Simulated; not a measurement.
# YbAg: equation of state

How stiff is YbAg, and at what volume does the pressure vanish? The cell is scaled evenly, atoms carried along, and solved with LAPW, PAW and all-electron datasets made for the crystal.

Method: DFT PBE, scalar-relativistic.

### 1 Starting point

Symmetry: Pm-3m, No. 221, cubic system. The conventional cell has a = 3.679 Å, b = 3.679 Å, c = 3.679 Å, α = 90.00°, β = 90.00°, γ = 90.00°. Around Yb (site symmetry m-3m) lie 8 Ag at 3.19 Å. Ag (site symmetry m-3m) is surrounded by 8 Yb at 3.19 Å.

Coordinates:

```
Yb Ag
1.0
     3.67870    0.00000    0.00000
     0.00000    3.67870    0.00000
     0.00000    0.00000    3.67870
Yb Ag
1 1
Direct
  0.50000 0.50000 0.50000
  0.00000 0.00000 0.00000
```

Structure: COD 2310067, as refined from experiment and not relaxed.

Atoms are numbered in the order of the input: Yb1, Ag2.

### 2 Volume × 0.96, LAPW

The input, input.yaml:

```yaml
crystal:
  lattice:
    - [3.6289817431, 0.0, 0.0]
    - [0.0, 3.6289817431, 0.0]
    - [0.0, 0.0, 3.6289817431]
  atoms:
    - { symbol: Yb, position: [0.5, 0.5, 0.5] }
    - { symbol: Ag, position: [0.0, 0.0, 0.0] }
kpoints:
  mp_grid: { grid: [11, 11, 11] }
scf:
  occupations: { method: fermi_dirac, width: 0.05 }
hamiltonian:
  xc: pbe
  pseudopotentials: { kind: all_electron, lapw: { basis_error: 0.00025 } }
output:
  forces: true
  stress: true
  eigenvalues: true
```

The program printed (excerpt; [...] marks lines left out):

```text
LAPW: plane waves up to 8.389 Å⁻¹, error target 2.5e-4 eV per atom; small_component_spin mean_spin; Ag in spheres of 1.465 Å, 19 of its electrons in bands, Dirac shells []; Yb in spheres of 1.678 Å, 34 of its electrons in bands, Dirac shells []
[...]
Pseudopotentials: kind: all_electron
Pseudopotential: Yb, LAPW, valence charge 34, Koelling and Harmon's equation, gaussian nucleus
Pseudopotential: Ag, LAPW, valence charge 19, Koelling and Harmon's equation, gaussian nucleus
Functional definition: PBE
[...]
Crystal: 2 atoms, lattice volume = 47.792 Å³
Basis set: ecut = 268.14077502212103 eV, 461 PW (Γ), exchange–correlation at level 2
Bands: 32, of which v1, the nominal top of the filled ones, is band 27 counted from 1 (26 counted from 0)
Symmetry: 48 space group operations
Space group: Pm-3m (ITA 221), of the structure as read, at distance tolerance 3.6e-5 Å
k-points: 56 of 1331
[...]
SCF iter   1: F=—  HF=-527202.973703 eV  |F-HF|=—  |Δ(HF+E_count)|=         —  Δρ=6.11e-2  dr2=3.09e0  ethr=5.83e-3  ⟨swp⟩=2.0  Hψ=11652  notcnv=0
[...]
the basis was enlarged: its passes take 1.4 MiB over the memory plan, 1 of 1 planned eigensolver slots
[...]
SCF iter  17: F=-527200.115650 eV  HF=-527200.115650 eV  |F-HF|=8.15e-10  |Δ(HF+E_count)|=   9.67e-8  Δρ=4.55e-6  dr2=9.12e-9  ethr=4.96e-10  ⟨swp⟩=2.0  Hψ=5370  notcnv=0
[...]
SCF converged after 17 iterations
Free energy (F): -527200.115650 eV
[...]
E sigma→0 (E₀):  -527200.102065 eV
Entropy (-TS):   -0.027170 eV (-13.585 meV/atom)
Fermi energy:    15.775331 eV
[...]
--- Forces (eV/Å), atoms counted from 1 ---
  atom   1  Yb    -0.00000000     0.00000000     0.00000000
  atom   2  Ag     0.00000000     0.00000000    -0.00000000
[...]
--- Stress (GPa, compression-positive) ---
        1.583467      -0.000000       0.000000
       -0.000000       1.583467       0.000000
        0.000000       0.000000       1.583467
  P = ⅓ Tr σ = 1.5835 GPa (15.835 kbar)
--- Band table (eV; the first three rows and the last of 56) ---
[...]
```

Run time: 24 s. Hardware: 1 thread, shared host.

In short: pressure 1.58 GPa; no gap.

### 3 Volume × 0.96, PAW

input.yaml, as its differences from that of step 2:

```diff
@@ -14,3 +14,3 @@
   xc: pbe
-  pseudopotentials: { kind: all_electron, lapw: { basis_error: 0.00025 } }
+  pseudopotentials: { kind: paw }
 output:
@@ -19 +19,2 @@
   eigenvalues: true
+  efg: { contact_densities: true }
```

The program printed (excerpt; [...] marks lines left out):

```text
Ag, Yb: output.efg is read without spin–orbit coupling, which moves field gradients at and beside such atoms by some per cent and up to a factor of two; PAW files take it under magnetization.noncollinear and magnetization.spin_orbit
[...]
Pseudopotentials: kind: paw
Pseudopotential: Yb, paw, valence charge 24, recommended cutoff 420 eV (normal)
Pseudopotential: Ag, paw, valence charge 19, recommended cutoff 420 eV (normal)
Functional definition: PBE
[...]
Crystal: 2 atoms, lattice volume = 47.792 Å³
Basis set: ecut = 420 eV, 925 PW (Γ), exchange–correlation on 50×50×50 points (8 copies of the dense FFT grid, shifted against one another)
Bands: 26, of which v1, the nominal top of the filled ones, is band 22 counted from 1 (21 counted from 0)
Symmetry: 48 space group operations
Space group: Pm-3m (ITA 221), of the structure as read, at distance tolerance 3.6e-5 Å
k-points: 56 of 1331
[...]
Free energy (F): -21386.237234 eV
[...]
E sigma→0 (E₀):  -21386.223614 eV
Entropy (-TS):   -0.027240 eV (-13.620 meV/atom)
Fermi energy:    14.359123 eV
[...]
--- Forces (eV/Å), atoms counted from 1 ---
  atom   1  Yb     0.00000000    -0.00000000    -0.00000000
  atom   2  Ag    -0.00000000     0.00000000    -0.00000000
[...]
--- Stress (GPa, compression-positive) ---
        1.574702       0.000000       0.000000
        0.000000       1.574702       0.000000
        0.000000       0.000000       1.574702
  P = ⅓ Tr σ = 1.5747 GPa (15.747 kbar)
--- PAW observables at the nuclei: V_zz in 10²¹ V/m², potentials from the cell's mean, atoms counted from 1 ---
  atom   1  Yb V_zz =    -0.000000   η = 0.0000   by run symmetry: forbidden
            electrostatic potential = -13562.834166 V   contact ρ = 6429010.031767 e/Å³
  atom   2  Ag V_zz =    +0.000000   η = 0.0000   by run symmetry: forbidden
            electrostatic potential = -7479.628572 V   contact ρ = 948467.182265 e/Å³
--- Band table (eV; the first three rows and the last of 56) ---
[... band rows left out ...]
[...]
```

It took 4.9 s on 1 thread, shared host.

This run gives: pressure 1.57 GPa; no gap.

### 4 Volume × 0.96, crystal datasets

input.yaml, as its differences from that of step 3:

```diff
@@ -14,3 +14,3 @@
   xc: pbe
-  pseudopotentials: { kind: paw }
+  pseudopotentials: { kind: all_electron, datasets: crystal }
 output:
```

The program printed (excerpt; [...] marks lines left out):

```text
[...]
Ag, Yb: output.efg is read without spin–orbit coupling, which moves field gradients at and beside such atoms by some per cent and up to a factor of two; PAW files take it under magnetization.noncollinear and magnetization.spin_orbit
[...]
Pseudopotentials: kind: all_electron
Pseudopotential: Yb, paw, valence charge 24, recommended cutoff 280 eV (normal), Koelling and Harmon's equation, gaussian nucleus
Pseudopotential: Ag, paw, valence charge 11, recommended cutoff 280 eV (normal), Koelling and Harmon's equation, gaussian nucleus
Functional definition: PBE
[...]
Crystal: 2 atoms, lattice volume = 47.792 Å³
Basis set: ecut = 280 eV, 485 PW (Γ), exchange–correlation on 40×40×40 points (8 copies of the dense FFT grid, shifted against one another)
Bands: 22, of which v1, the nominal top of the filled ones, is band 18 counted from 1 (17 counted from 0)
[...]
  atom   2  Ag    -0.00000000     0.00000000     0.00000000
[...]
--- Stress (GPa, compression-positive) ---
        1.580408      -0.000000       0.000000
       -0.000000       1.580408       0.000000
        0.000000       0.000000       1.580408
  P = ⅓ Tr σ = 1.5804 GPa (15.804 kbar)
--- PAW observables at the nuclei: V_zz in 10²¹ V/m², potentials from the cell's mean, atoms counted from 1 ---
  atom   1  Yb V_zz =    +0.000000   η = 0.0000   by run symmetry: forbidden
            electrostatic potential = -13562.834040 V   contact ρ = 6426340.469383 e/Å³
  atom   2  Ag V_zz =    -0.000000   η = 0.0000   by run symmetry: forbidden
            electrostatic potential = -7479.667651 V   contact ρ = 948469.597698 e/Å³
--- Band table (eV; the first three rows and the last of 56) ---
  k-point 0: bands = ["-35.6814", "-7.9487", "-7.9487", "-7.9487", "9.3758", "10.4753", "10.4753", "11.2042", "11.2042", "11.2042", "15.4343", "15.4343", "15.4343", "15.4392", "15.4392", "15.4392", "15.4745", "17.5973", "17.5973", "21.9275"]
[...]
```

Wall time 11 s (1 thread, shared host).

This run gives: pressure 1.58 GPa; no gap.

### 5 Volume × 0.98, LAPW

The input, input.yaml:

```yaml
crystal:
  lattice:
    - [3.6540099943, 0.0, 0.0]
    - [0.0, 3.6540099943, 0.0]
    - [0.0, 0.0, 3.6540099943]
  atoms:
    - { symbol: Yb, position: [0.5, 0.5, 0.5] }
    - { symbol: Ag, position: [0.0, 0.0, 0.0] }
kpoints:
  mp_grid: { grid: [11, 11, 11] }
scf:
  occupations: { method: fermi_dirac, width: 0.05 }
hamiltonian:
  xc: pbe
  pseudopotentials: { kind: all_electron, lapw: { basis_error: 0.00025 } }
output:
  forces: true
  stress: true
  eigenvalues: true
```

The program printed (excerpt; [...] marks lines left out):

```text
LAPW: plane waves up to 8.327 Å⁻¹, error target 2.5e-4 eV per atom; small_component_spin mean_spin; Ag in spheres of 1.474 Å, 19 of its electrons in bands, Dirac shells []; Yb in spheres of 1.690 Å, 34 of its electrons in bands, Dirac shells []
[...]
Pseudopotentials: kind: all_electron
Pseudopotential: Yb, LAPW, valence charge 34, Koelling and Harmon's equation, gaussian nucleus
Pseudopotential: Ag, LAPW, valence charge 19, Koelling and Harmon's equation, gaussian nucleus
Functional definition: PBE
[...]
Crystal: 2 atoms, lattice volume = 48.788 Å³
Basis set: ecut = 264.1587279037915 eV, 461 PW (Γ), exchange–correlation at level 2
Bands: 32, of which v1, the nominal top of the filled ones, is band 27 counted from 1 (26 counted from 0)
Symmetry: 48 space group operations
Space group: Pm-3m (ITA 221), of the structure as read, at distance tolerance 3.7e-5 Å
k-points: 56 of 1331
[...]
SCF iter   1: F=—  HF=-527202.912315 eV  |F-HF|=—  |Δ(HF+E_count)|=         —  Δρ=5.92e-2  dr2=3.05e0  ethr=5.74e-3  ⟨swp⟩=2.0  Hψ=11652  notcnv=0
[...]
the basis was enlarged: its passes take 1.2 MiB over the memory plan, 1 of 1 planned eigensolver slots
[...]
SCF iter  18: F=-527200.122186 eV  HF=-527200.122186 eV  |F-HF|=2.79e-9  |Δ(HF+E_count)|=   5.94e-9  Δρ=7.37e-7  dr2=2.91e-10  ethr=9.44e-12  ⟨swp⟩=2.0  Hψ=5388  notcnv=0
[...]
SCF converged after 18 iterations
Free energy (F): -527200.122186 eV
[...]
E sigma→0 (E₀):  -527200.108446 eV
Entropy (-TS):   -0.027481 eV (-13.740 meV/atom)
Fermi energy:    15.395262 eV
[...]
--- Forces (eV/Å), atoms counted from 1 ---
  atom   1  Yb    -0.00000000     0.00000000     0.00000000
  atom   2  Ag     0.00000000    -0.00000000     0.00000000
[...]
--- Stress (GPa, compression-positive) ---
        0.541248      -0.000000       0.000000
       -0.000000       0.541248       0.000000
        0.000000       0.000000       0.541248
  P = ⅓ Tr σ = 0.5412 GPa (5.412 kbar)
--- Band table (eV; the first three rows and the last of 56) ---
[...]
```

Wall time 26 s (1 thread, shared host).

Read from it: pressure 0.54 GPa; no gap.

### 6 Volume × 0.98, PAW

input.yaml, as its differences from that of step 5:

```diff
@@ -14,3 +14,3 @@
   xc: pbe
-  pseudopotentials: { kind: all_electron, lapw: { basis_error: 0.00025 } }
+  pseudopotentials: { kind: paw }
 output:
@@ -19 +19,2 @@
   eigenvalues: true
+  efg: { contact_densities: true }
```

The program printed (excerpt; [...] marks lines left out):

```text
Ag, Yb: output.efg is read without spin–orbit coupling, which moves field gradients at and beside such atoms by some per cent and up to a factor of two; PAW files take it under magnetization.noncollinear and magnetization.spin_orbit
[...]
Pseudopotentials: kind: paw
Pseudopotential: Yb, paw, valence charge 24, recommended cutoff 420 eV (normal)
Pseudopotential: Ag, paw, valence charge 19, recommended cutoff 420 eV (normal)
Functional definition: PBE
[...]
Crystal: 2 atoms, lattice volume = 48.788 Å³
Basis set: ecut = 420 eV, 949 PW (Γ), exchange–correlation on 50×50×50 points (8 copies of the dense FFT grid, shifted against one another)
Bands: 26, of which v1, the nominal top of the filled ones, is band 22 counted from 1 (21 counted from 0)
Symmetry: 48 space group operations
Space group: Pm-3m (ITA 221), of the structure as read, at distance tolerance 3.7e-5 Å
k-points: 56 of 1331
[...]
Free energy (F): -21386.243722 eV
[...]
E sigma→0 (E₀):  -21386.229945 eV
Entropy (-TS):   -0.027553 eV (-13.777 meV/atom)
Fermi energy:    14.007642 eV
[...]
--- Forces (eV/Å), atoms counted from 1 ---
  atom   1  Yb    -0.00000000     0.00000000     0.00000000
  atom   2  Ag    -0.00000000     0.00000000    -0.00000000
[...]
--- Stress (GPa, compression-positive) ---
        0.532902       0.000000       0.000000
        0.000000       0.532902       0.000000
        0.000000       0.000000       0.532902
  P = ⅓ Tr σ = 0.5329 GPa (5.329 kbar)
--- PAW observables at the nuclei: V_zz in 10²¹ V/m², potentials from the cell's mean, atoms counted from 1 ---
  atom   1  Yb V_zz =    -0.000000   η = 0.0000   by run symmetry: forbidden
            electrostatic potential = -13562.460939 V   contact ρ = 6429005.718304 e/Å³
  atom   2  Ag V_zz =    -0.000000   η = 0.0000   by run symmetry: forbidden
            electrostatic potential = -7479.288622 V   contact ρ = 948465.304328 e/Å³
--- Band table (eV; the first three rows and the last of 56) ---
[... band rows left out ...]
[...]
```

Run time: 5.2 s. Hardware: 1 thread, shared host.

Result: pressure 0.53 GPa; no gap.

(Part 1 of 2 ends here.)
